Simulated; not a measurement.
# YReF3: from a guess to a relaxed structure

The task: take a trial cell of YReF3 to zero force and stress.

Program: an electronic-structure code. Level of theory: DFT PBE, scalar-relativistic, plane waves, PAW. These are calculated values, not measurements.

1 further run of the same task is left out (it didn't finish).

**1. Starting point**

Symmetry: P4mm, No. 99, tetragonal system. Conventional cell: a = 4.159 Å, b = 4.159 Å, c = 4.152 Å, α = 90.00°, β = 90.00°, γ = 90.00°. Y (site symmetry 4mm) has 6 F at 2.08 Å as nearest neighbours. Re (site symmetry 4mm) is surrounded by 12 F at 2.90 to 2.97 Å. Around F (site symmetry 2mm) lie 2 Y at 2.08 Å and 4 Re at 2.90 to 2.97 Å. Around F (site symmetry 4mm) lie 2 Y at 2.08 Å and 4 Re at 2.94 Å.

Coordinates:

```
Y Re F
1.0
     4.15947    0.00000    0.00000
     0.00000    4.15947    0.00000
     0.00000    0.00000    4.15157
Y Re F
1 1 3
Direct
  0.00000 0.00000 0.48549
  0.50000 0.50000 0.99719
  0.00000 0.50000 0.48522
  0.00000 0.00000 0.98540
  0.50000 0.00000 0.48522
```

Recipe of the guess: species swapped into a database cell of RbSeBr3 (P4mm, No. 99), with Re on the Rb sites, Y on the Se sites and F on the Br sites. The dimensions are guesses.

**2. A first look at the guess**

input.yaml

```yaml
crystal:
  lattice:
    - [4.1594674, 0.0, 0.0]
    - [0.0, 4.1594674, 0.0]
    - [0.0, 0.0, 4.15156923]
  atoms:
    - { symbol: "Y", position: [0.0, 0.0, 0.48549229] }
    - { symbol: Re, position: [0.5, 0.5, 0.99718541], spin: 1.0 }
    - { symbol: F, position: [0.0, 0.5, 0.4852201] }
    - { symbol: F, position: [0.0, 0.0, 0.98540109] }
    - { symbol: F, position: [0.5, 0.0, 0.4852201] }
basis:
  ecutwfc: 420
kpoints:
  mp_grid: { grid: [4, 4, 4] }
hamiltonian:
  xc: pbe
scf:
  occupations: { method: gaussian, width: 0.1 }
  lower_state_search: "off"
output:
  forces: true
  stress: true
  eigenvalues: true
  populations: true
magnetization:
  spin_polarized: true
```

Run with:

```console
$ dft run input.yaml --threads 1 --pin off --max-ram 2560MiB --backend cpu --events-out ev --progress --plain --runs-dir out
```

Log:

```text
[... 46 lines left out ...]
SCF 1 converged in 13 iterations: F = -17140.015919 eV  dr2 = 3.13e-8
SCF converged after 13 iterations
Magnetization: 5.0000 μB (26.0000 up, 21.0000 down)
Absolute magnetization: 5.0047 μB (∫|ρ↑−ρ↓|, with the PAW one-centre terms)
Spin contamination: 0.0116 ħ² per cell (⟨S²⟩ above its minimum at these occupations)
Per-site moments (μB) at R_I (Å): [(0.004748540023688627, 0.8561049716530674), (3.7388576118277372, 1.1977009204881093), (0.07671028162303783, 0.8578902778853911), (0.07582439931230263, 0.8561049716530674), (0.07671028162303765, 0.8578902778853911)]
Free energy (F): -17140.015919 eV
Harris-Foulkes:  -17140.015919 eV  (|F-HF|=5.30e-9)
Internal energy: -17140.004499 eV  (E = F + TS)
E sigma→0 (E₀):  -17140.010209 eV
Entropy (-TS):   -0.011419 eV (-2.284 meV/atom)
Fermi energy:    12.455771 eV
--- Per-component energies (eV) ---
  E_band       = -370.718886
  E_kinetic    = 1475.436842
  E_local      = -3331.567859  (includes V_loc(G=0)·N_el)
  E_nonlocal   = 330.021764
  E_hartree    = 1183.267029
  E_xc         = -816.937321
  E_vxc        = -810.720900  (∫ρ·V_xc dr)
  E_paw        = -12090.556000  (= ΣΔE_a)
  E_vpaw       = -400.429043  (= ΣTr[D̂ρ^β])
  E_aug_tail   = 0.006138  (compensation charges beyond the density's cutoff)
  E_ewald      = -3889.675092
  E_smearing   = -0.011419  (= −TS)
  E_closure    = -0.000000  (closes the sum)
  Σ components = -17140.015919   (vs F -17140.015919, Δ=0.00e0)
--- Forces (eV/Å), atoms counted from 1 ---
  atom   1  Y      0.00000000     0.00000000     0.06197372
  atom   2  Re     0.00000000     0.00000000    -0.14708601
  atom   3  F     -0.00000000     0.00000000     0.04821688
  atom   4  F     -0.00000000     0.00000000    -0.01139004
  atom   5  F     -0.00000000     0.00000000     0.04821688
  max |Σ_I F_I| component: 6.86e-5 eV/Å
--- Stress (GPa, compression-positive) ---
       29.265665       0.000000      -0.000000
        0.000000      29.265665       0.000000
        0.000000       0.000000      29.706549
  P = ⅓ Tr σ = 29.4126 GPa (294.126 kbar)
--- Band table (eV; the first three rows and the last of 36) ---
  k-point 0 ↑: bands = ["-68.5588", "-31.1143", "-30.7547", "-30.7547", "-30.7469", "-14.0568", "-14.0406", "-13.9760", "-11.5236", "-11.5138", "-11.5138", "4.6313", "4.6313", "4.6420", "4.9704", "4.9704", "4.9797", "5.4796", "5.4796", "5.4810", "8.2502", "9.5417", "9.5434", "9.9279", "9.9435", "9.9435", "14.8269", "14.8269", "14.8330"]
  k-point 1 ↑: bands = ["-68.5588", "-31.1062", "-30.7545", "-30.7545", "-30.7477", "-14.7774", "-14.0373", "-13.9854", "-11.5058", "-11.5058", "-10.3673", "4.1877", "4.2989", "4.5347", "4.5347", "4.7727", "4.7727", "4.7865", "5.4749", "5.4749", "9.2439", "9.8640", "9.9497", "10.0285", "10.2688", "10.2688", "14.5903", "14.9807", "14.9807"]
  k-point 2 ↑: bands = ["-68.5588", "-31.0981", "-30.7543", "-30.7543", "-30.7483", "-15.2586", "-14.0340", "-13.9770", "-11.4978", "-11.4978", "-9.4066", "3.0392", "3.9875", "4.4197", "4.4197", "4.6134", "4.6145", "4.6145", "5.4734", "5.4734", "9.8776", "10.1378", "10.1708", "10.5859", "10.5859", "11.4324", "13.3932", "14.3448", "15.0677"]
  k-point 17 ↓: bands = ["-66.8059", "-31.0497", "-28.4336", "-28.4336", "-28.4294", "-15.1431", "-15.1067", "-15.1067", "-9.3579", "-9.3579", "-9.3382", "2.9359", "2.9586", "3.4673", "3.4673", "3.4811", "3.5631", "5.7029", "5.7029", "5.7087", "12.6050", "12.6159", "12.6159", "13.2115", "13.5153", "13.5193", "16.1617", "16.1707", "16.1707"]
--- Löwdin populations: 5 sites ---
  site symbol       q [e]    m [muB]
     0      Y      9.9531     0.0423
     1     Re     14.6967     4.7552
     2      F      7.4094     0.0651
     3      F      7.4076     0.0642
     4      F      7.4094     0.0651
  spilling = 0.002635 (of n_electrons = 47.000000)
```

It took 7.7 s on 1 thread of Intel Xeon 6975P-C (Granite Rapids), shared host; peak memory 0.45 GiB.

Per atom:

| atom | moment in the atom's sphere (μB) | Löwdin electrons |
| --- | --- | --- |
| Y1 | 0.00 | 9.95 |
| Re2 | 3.74 | 14.70 |
| F3 | 0.08 | 7.41 |
| F4 | 0.08 | 7.41 |
| F5 | 0.08 | 7.41 |

From the probe: pressure 29.4 GPa, largest force 0.15 eV/Å, gap on this mesh none (metal). A cheap, loose relaxation comes first.

**3. Rough relaxation on the coarse mesh**

input.yaml: that of step 2 with these lines changed.

```diff
@@ -27 +27,6 @@
   spin_polarized: true
+relax:
+  adjacent_minimum: "off"
+  f_tol: 0.04
+  max_steps: 70
+  cell: { stress_tol: 0.4 }
```

Run with:

```console
$ dft run input.yaml --threads 1 --pin off --max-ram 2560MiB --backend cpu --events-out ev --progress --plain --runs-dir out
```

Log:

```text
Warning: RAYON_NUM_THREADS=1 ignored (pool sized by the plan → 1); use --threads N
Engine: dft, x86_64-unknown-linux-gnu
Pseudopotentials: kind: paw
Pseudopotential: Y, paw, valence charge 11, recommended cutoff 420 eV (normal), Y.paw
Pseudopotential: Re, paw, valence charge 15, recommended cutoff 420 eV (normal), Re.paw
Pseudopotential: F, paw, valence charge 7, recommended cutoff 420 eV (normal), F.paw
Functional definition: PBE
  parameter kappa = 0.804
  parameter beta = 0.06672455060314922
  exchange = pbe_x(kappa = kappa, mu = beta*pi^2/3)
  correlation = pbe_c(beta = beta)
Crystal: 5 atoms, lattice volume = 71.827 Å³
Basis set: ecut = 420 eV, 1365 PW (Γ), exchange–correlation on 60×60×60 points (8 copies of the dense FFT grid, shifted against one another)
Bands: 29, of which v1, the nominal top of the filled ones, is band 24 counted from 1 (23 counted from 0)
Symmetry: 8 space group operations
Space group: P4mm (ITA 99), of the structure as read, at distance tolerance 4.2e-5 Å
Magnetic group: BNS 99.163 (UNI 823), of the structure as read, at distance tolerance 4.2e-5 Å
k-points: 18 of 64 (time reversal used)
Non-local potential: Y, projectors of the file, l = 0: 3, l = 1: 2, l = 2: 2, l = 3: 1
Non-local potential: Re, projectors of the file, l = 0: 3, l = 1: 2, l = 2: 2, l = 3: 1
Non-local potential: F, projectors of the file, l = 0: 2, l = 1: 2, l = 2: 1
PAW form: soft (Blöchl's): semilocal exchange-correlation on the pseudo side does not see the compensation charge
PAW one-centre angular grid: Y, 590 points (default); XC on 64 Gauss nodes
PAW one-centre angular grid: Re, 590 points (default); XC on 64 Gauss nodes
PAW one-centre angular grid: F, 110 points (default); XC on 64 Gauss nodes
Initial density: superposition of atomic densities (chi_scale 0.1, normalization cell, long waves kept (reshape's long-wave potential 0.01 eV rms))
Starting moments: Σ|m| = 1 μB on 1 of 5 sites
Initial wavefunctions: pseudopotential atomic-orbital guess
Functional: x = pbe(κ = 0.804, μ = 0.2195149727645171), c = pbe(β = 0.06672455060314922)
SCF iter   1: F=—  HF=-17149.287895 eV  |F-HF|=—  |Δ(HF+E_count)|=         —  Δρ=1.53e-1 (↑1.31e-1 ↓1.53e-1)  dr2=7.45e1  dr2_m=1.81e-1  M=1.422 μB ∫|m|=1.422 μB  β_m=1.00  ethr=3.10e-3  ⟨swp⟩=5.1  Hψ=3905  notcnv=0
preconditioner: auto → Kerker (q_TF=auto, 2.542 Å⁻¹)  [metal: Δε(μ)=0.021 eV  Ē_g=11.934 eV  σ=0.100 eV  W_gap=0.12  n_scr=18 (ndim 8)  ℏωp=26.7 eV  f_vac=0.000  D(μ)=8.57/eV (n_scr^D=122)]
spin=Collinear: Kerker preconditioning applied to the charge; magnetization (m = ρ↑ − ρ↓) channel mixes plain (no charge-response kernel on spin).
SCF iter   2: F=—  HF=-17139.374613 eV  |F-HF|=—  |Δ(HF+E_count)|=    9.91e0  Δρ=6.51e-2 (↑6.51e-2 ↓2.18e-2)  dr2=5.18e0  dr2_m=9.14e-1  M=2.902 μB ∫|m|=2.906 μB  β_m=1.00  ethr=3.10e-3  ⟨swp⟩=3.2  Hψ=2449  notcnv=0  defer=4
SCF iter   3: F=—  HF=-17139.466362 eV  |F-HF|=—  |Δ(HF+E_count)|=   9.17e-2  Δρ=3.72e-2 (↑3.72e-2 ↓2.14e-2)  dr2=1.06e0  dr2_m=4.14e-1  M=4.309 μB ∫|m|=4.309 μB  β_m=1.00  ethr=3.10e-3  ⟨swp⟩=2.2  Hψ=1658  notcnv=0  defer=4
SCF iter   4: F=—  HF=-17139.858789 eV  |F-HF|=—  |Δ(HF+E_count)|=   3.92e-1  Δρ=1.56e-2 (↑1.56e-2 ↓1.25e-2)  dr2=1.46e-1  dr2_m=8.08e-2  M=5.000 μB ∫|m|=5.001 μB  β_m=1.00  ethr=2.25e-3  ⟨swp⟩=2.5  Hψ=1959  notcnv=0  defer=18
SCF iter   5: F=—  HF=-17139.963512 eV  |F-HF|=—  |Δ(HF+E_count)|=   1.05e-1  Δρ=5.23e-3 (↑5.23e-3 ↓3.61e-3)  dr2=2.84e-2  dr2_m=1.56e-3  M=5.000 μB ∫|m|=5.003 μB  β_m=0.30  ethr=3.10e-4  ⟨swp⟩=2.1  Hψ=2177  notcnv=0  defer=23
Mixer restart at iter 5: flushing history
spin-set hold released at iteration 5 (site moments contracting): the magnetisation degrees of freedom join the quasi-Newton model from the next iteration; the mixer history was flushed
SCF iter   6: F=—  HF=-17139.986684 eV  |F-HF|=—  |Δ(HF+E_count)|=   2.32e-2  Δρ=3.40e-3 (↑3.40e-3 ↓2.32e-3)  dr2=1.27e-2  dr2_m=8.06e-4  M=5.000 μB ∫|m|=5.003 μB  β_m=0.61  ethr=6.04e-5  ⟨swp⟩=1.5  Hψ=1292  notcnv=0  defer=23
SCF iter   7: F=—  HF=-17140.014955 eV  |F-HF|=—  |Δ(HF+E_count)|=   2.83e-2  Δρ=9.53e-4 (↑9.53e-4 ↓8.72e-4)  dr2=2.59e-3  dr2_m=4.54e-5  M=5.000 μB ∫|m|=5.005 μB  β_m=0.65  ethr=2.70e-5  ⟨swp⟩=2.1  Hψ=1435  notcnv=0  defer=23
SCF iter   8: F=—  HF=-17140.015704 eV  |F-HF|=—  |Δ(HF+E_count)|=   7.49e-4  Δρ=4.20e-4 (↑3.77e-4 ↓4.20e-4)  dr2=6.86e-4  dr2_m=7.45e-6  M=5.000 μB ∫|m|=5.005 μB  β_m=0.83  ethr=5.52e-6  ⟨swp⟩=2.2  Hψ=1379  notcnv=0  defer=23
SCF iter   9: F=—  HF=-17140.015873 eV  |F-HF|=—  |Δ(HF+E_count)|=   1.69e-4  Δρ=1.18e-4 (↑9.72e-5 ↓1.18e-4)  dr2=7.71e-5  dr2_m=7.28e-7  M=5.000 μB ∫|m|=5.005 μB  β_m=0.91  ethr=1.46e-6  ⟨swp⟩=2.3  Hψ=1570  notcnv=0  defer=23
SCF iter  10: F=—  HF=-17140.015919 eV  |F-HF|=—  |Δ(HF+E_count)|=   4.63e-5  Δρ=3.97e-5 (↑3.97e-5 ↓3.55e-5)  dr2=7.13e-6  dr2_m=4.37e-8  M=5.000 μB ∫|m|=5.005 μB  β_m=0.96  ethr=1.64e-7  ⟨swp⟩=2.2  Hψ=1591  notcnv=0  defer=23
SCF iter  11: F=—  HF=-17140.015919 eV  |F-HF|=—  |Δ(HF+E_count)|=   4.33e-7  Δρ=1.24e-5 (↑8.70e-6 ↓1.24e-5)  dr2=3.19e-7  dr2_m=1.84e-8  M=5.000 μB ∫|m|=5.005 μB  β_m=0.98  ethr=1.52e-8  ⟨swp⟩=2.0  Hψ=1588  notcnv=0  defer=23
SCF iter  12: F=—  HF=-17140.015919 eV  |F-HF|=—  |Δ(HF+E_count)|=   1.26e-7  Δρ=1.11e-5 (↑7.40e-6 ↓1.11e-5)  dr2=1.10e-7  dr2_m=8.95e-9  M=5.000 μB ∫|m|=5.005 μB  β_m=0.94  ethr=2.13e-10  ⟨swp⟩=7.1  Hψ=4371  notcnv=0
iter 13 did not close the SCF: its close was put off until two iterations running show no level that it waits for move by more than its bar (scf_convergence_deferred on its scf_iter line)
SCF iter  13: F=-17140.015919 eV  HF=-17140.015919 eV  |F-HF|=5.92e-9  |Δ(HF+E_count)|=   1.12e-8  Δρ=5.46e-6 (↑3.04e-6 ↓5.46e-6)  dr2=3.17e-8  dr2_m=3.43e-9  M=5.000 μB ∫|m|=5.005 μB  β_m=0.97  ethr=2.13e-10  ⟨swp⟩=4.1  Hψ=3155  notcnv=0
SCF iter  14: F=-17140.015919 eV  HF=-17140.015919 eV  |F-HF|=1.19e-9  |Δ(HF+E_count)|=   1.13e-8  Δρ=2.51e-6 (↑7.87e-7 ↓2.51e-6)  dr2=8.92e-9  dr2_m=7.15e-10  M=5.000 μB ∫|m|=5.005 μB  ethr=6.74e-11  ⟨swp⟩=2.0  Hψ=3492  notcnv=0
SCF 1 converged in 14 iterations: F = -17140.015919 eV  dr2 = 8.92e-9
relax step   1: F+E_penalty+E_count = -17140.01591868 eV  Δ(F+E_penalty+E_count) = +0.000e0 eV  max|allowed force component| = 1.471e-1 eV/Å  Δτ_max = 0.0000 Å  P = +29.413 GPa  Ω = 71.827 Å³  (14 SCF iters, dr2 threshold 1.00e-7 eV, accepted)
[... from here on, the SCF cycles and remarks between the steps are left out ...]
relax step   2: F+E_penalty+E_count = -17141.16659259 eV  Δ(F+E_penalty+E_count) = -1.151e0 eV  max|allowed force component| = 6.344e-2 eV/Å  Δτ_max = 0.0145 Å  P = +7.336 GPa  Ω = 82.779 Å³  energy of the carried Pulay correction = -3.270e-2 eV  (7 SCF iters, dr2 threshold 5.00e-7 eV, accepted)
relax step   3: F+E_penalty+E_count = -17141.27244260 eV  Δ(F+E_penalty+E_count) = -1.059e-1 eV  max|allowed force component| = 1.210e-2 eV/Å  Δτ_max = 0.0247 Å  P = +1.348 GPa  Ω = 87.178 Å³  energy of the carried Pulay correction = -4.458e-2 eV  (9 SCF iters, dr2 threshold 5.00e-7 eV, accepted)
relax step   4: F+E_penalty+E_count = -17141.27429168 eV  Δ(F+E_penalty+E_count) = -1.849e-3 eV  max|allowed force component| = 8.211e-3 eV/Å  Δτ_max = 0.0016 Å  P = +0.052 GPa  Ω = 88.237 Å³  energy of the carried Pulay correction = -4.734e-2 eV  (6 SCF iters, dr2 threshold 5.00e-7 eV, accepted)
relax step   5: F+E_penalty+E_count = -17141.45141219 eV  Δ(F+E_penalty+E_count) = -1.771e-1 eV  max|allowed force component| = 8.216e-3 eV/Å  Δτ_max = 0.0000 Å  P = +3.093 GPa  Ω = 88.237 Å³  stress off target by 3.14e0 GPa  SCF on the basis re-selected at this cell (its energy is not comparable with the rows above)  (8 SCF iters)
relax step   6: F+E_penalty+E_count = -17141.47505490 eV  Δ(F+E_penalty+E_count) = -2.364e-2 eV  max|allowed force component| = 2.511e-3 eV/Å  Δτ_max = 0.0027 Å  P = +0.854 GPa  Ω = 90.821 Å³  energy of the carried Pulay correction = -7.776e-3 eV  (6 SCF iters, dr2 threshold 5.00e-7 eV, accepted)
relax step   7: F+E_penalty+E_count = -17141.47386645 eV  Δ(F+E_penalty+E_count) = +1.188e-3 eV  max|allowed force component| = 3.042e-4 eV/Å  Δτ_max = 0.0007 Å  P = -0.033 GPa  Ω = 91.955 Å³  energy of the carried Pulay correction = -1.184e-2 eV  (6 SCF iters, dr2 threshold 5.00e-7 eV, accepted)
relax step   8: F+E_penalty+E_count = -17141.48674614 eV  Δ(F+E_penalty+E_count) = -1.288e-2 eV  max|allowed force component| = 2.528e-4 eV/Å  Δτ_max = 0.0000 Å  P = +0.027 GPa  Ω = 91.955 Å³  stress off target by 3.09e-2 GPa  SCF on the basis re-selected at this cell (its energy is not comparable with the rows above)  (5 SCF iters)
basis re-selected at this cell: Δ(F+E_penalty+E_count) = -1.288e-2 eV, ΔP = +0.060 GPa vs the last step (what re-selecting the basis moved, of the pressure what is left beyond the Pulay correction that the steps carried, after the strain that the cell walked since its last selection, with what the two solves' SCF thresholds leave and, on support functions, any second-order correction that the steps lacked; it is no measure of the basis error at this ecutwfc). The dense FFT grid was sized anew with the basis: this SCF ran on 32×32×32 points, the steps before it on 30×30×30, so part of this shift can come from that change (see relax.cell in the input reference). This SCF's stress stands 3.09e-2 GPa from its target on what of the cell is left free (relax.cell.stress_tol is 4.00e-1 GPa) and its largest allowed force component is 2.53e-4 eV/Å (relax.f_tol is 4.00e-2 eV/Å): within both
SCF converged after 5 iterations
Magnetization: 5.0000 μB (26.0000 up, 21.0000 down)
Absolute magnetization: 5.0128 μB (∫|ρ↑−ρ↓|, with the PAW one-centre terms)
Spin contamination: 0.0167 ħ² per cell (⟨S²⟩ above its minimum at these occupations)
Per-site moments (μB) at R_I (Å): [(0.0014228022000558986, 0.9308954107120115), (4.182642025027745, 1.316203031692071), (0.04145028905298263, 0.9308954107120115), (0.04148826719759787, 0.9309512211563589), (0.04145028905298287, 0.9308954107120115)]
Free energy (F): -17141.486746 eV
Harris-Foulkes:  -17141.486746 eV  (|F-HF|=1.36e-9)
Internal energy: -17141.477043 eV  (E = F + TS)
E sigma→0 (E₀):  -17141.481894 eV
Entropy (-TS):   -0.009703 eV (-1.941 meV/atom)
Fermi energy:    9.038991 eV
--- Per-component energies (eV) ---
  E_band       = -517.066150
  E_kinetic    = 1453.100155
  E_local      = -3783.667793  (includes V_loc(G=0)·N_el)
  E_nonlocal   = 328.082156
  E_hartree    = 1342.768174
  E_xc         = -810.826226
  E_vxc        = -802.308395  (∫ρ·V_xc dr)
  E_paw        = -12088.281830  (= ΣΔE_a)
  E_vpaw       = -397.816085  (= ΣTr[D̂ρ^β])
  E_aug_tail   = 0.006128  (compensation charges beyond the density's cutoff)
  E_ewald      = -3582.657806
  E_smearing   = -0.009703  (= −TS)
  E_closure    = 0.000000  (closes the sum)
  Σ components = -17141.486746   (vs F -17141.486746, Δ=0.00e0)
--- Forces (eV/Å), atoms counted from 1 ---
  atom   1  Y     -0.00000000     0.00000000     0.00013896
  atom   2  Re     0.00000000     0.00000000    -0.00025593
  atom   3  F     -0.00000000     0.00000000     0.00004581
  atom   4  F      0.00000000    -0.00000000     0.00000970
  atom   5  F      0.00000000     0.00000000     0.00004581
  max |Σ_I F_I| component: 1.57e-5 eV/Å
--- Stress (GPa, compression-positive) ---
        0.030913       0.000000      -0.000000
        0.000000       0.030913       0.000000
       -0.000000       0.000000       0.018612
  P = ⅓ Tr σ = 0.0268 GPa (0.268 kbar)
--- Band table (eV; the first three rows and the last of 36) ---
  k-point 0 ↑: bands = ["-72.3708", "-35.5112", "-34.5263", "-34.5262", "-34.5262", "-16.3018", "-16.2511", "-16.2500", "-15.5311", "-15.5311", "-15.5309", "2.0607", "2.0607", "2.0607", "2.5856", "2.5856", "2.5857", "2.6396", "2.6404", "2.6404", "5.0823", "6.2590", "6.2592", "6.5218", "6.5218", "6.5221", "10.7659", "10.7660", "10.7660"]
[... 3 lines left out ...]
--- Relaxed structure (6 steps of the walk, 6 accepted, 2 SCFs on fresh bases) ---
  F+E_penalty+E_count = -17141.48674614 eV   max|allowed force component| = 2.528e-4 eV/Å   (the final SCF, on the basis selected at the relaxed cell)
  cell:  # Å, volume = 91.9554 Å³
    - [4.513424051589148, -9.635752509086564e-35, -4.1627956425583496e-32]
    - [-9.635752509086564e-35, 4.513424051589148, 0.0]
    - [-4.1548911527527114e-32, 0.0, 4.514036503059298]
  atoms:
    - { symbol: Y, position: [-1.5511277510426609e-34, 0.0, 0.48822843614131295] }
    - { symbol: Re, position: [0.5, 0.5, 0.9875531065325964] }
    - { symbol: F, position: [-1.1604519182240869e-34, 0.5, 0.4872729819939423] }
    - { symbol: F, position: [-1.6205812324327523e-35, 0.0, 0.9881914833382066] }
    - { symbol: F, position: [0.5, 9.57646755136311e-68, 0.4872729819939423] }
--- Löwdin populations: 5 sites ---
  site symbol       q [e]    m [muB]
     0      Y      9.6907    -0.0005
     1     Re     14.7237     4.8900
     2      F      7.4869     0.0365
     3      F      7.4870     0.0366
     4      F      7.4869     0.0365
  spilling = 0.002653 (of n_electrons = 47.000000)
```

It took 48 s on 1 thread of Intel Xeon 6975P-C (Granite Rapids), shared host; peak memory 0.47 GiB.

Relaxation path:

| step | E - E(step 1) (eV/cell) | largest force component (eV/Å) | pressure (GPa) | volume (Å³) |
| --- | --- | --- | --- | --- |
| 1 | 0.0000 | 0.1471 | 29.41 | 71.83 |
| 2 | -1.1507 | 0.0634 | 7.34 | 82.78 |
| 3 | -1.2565 | 0.0121 | 1.35 | 87.18 |
| 4 | -1.2584 | 0.0082 | 0.05 | 88.24 |
| 5 | -1.4355 | 0.0082 | 3.09 | 88.24 |
| 6 | -1.4591 | 0.0025 | 0.85 | 90.82 |
| 7 | -1.4579 | 0.0003 | -0.03 | 91.96 |
| 8 | -1.4708 | 0.0003 | 0.03 | 91.96 |

Step 1 is the start. Steps 5, 8 each repeat the geometry before them on a plane-wave basis chosen anew, so the energy can jump there without any move. The walk judges its steps with a correction for the finite basis (Pulay term) that this column leaves out, so accepted steps can climb here and lower ones be refused.

|  | before | after | change |
| --- | --- | --- | --- |
| a (Å) | 4.159 | 4.513 | +8.5 % |
| b (Å) | 4.159 | 4.513 | +8.5 % |
| c (Å) | 4.152 | 4.514 | +8.7 % |
| volume (Å³/atom) | 14.37 | 18.39 | +28.0 % |
| shortest distance (Å) | 2.075 | 2.257 | +8.7 % |
| space group (0.01 Å) | P4mm | Pm-3m | changed |

The run keeps the 8 symmetry operations of the start, so it could not have lowered the symmetry.

Per atom:

| atom | moment in the atom's sphere (μB) | Löwdin electrons |
| --- | --- | --- |
| Y1 | 0.00 | 9.69 |
| Re2 | 4.18 | 14.72 |
| F3 | 0.04 | 7.49 |
| F4 | 0.04 | 7.49 |
| F5 | 0.04 | 7.49 |

(Part 1 of 2 ends here.)
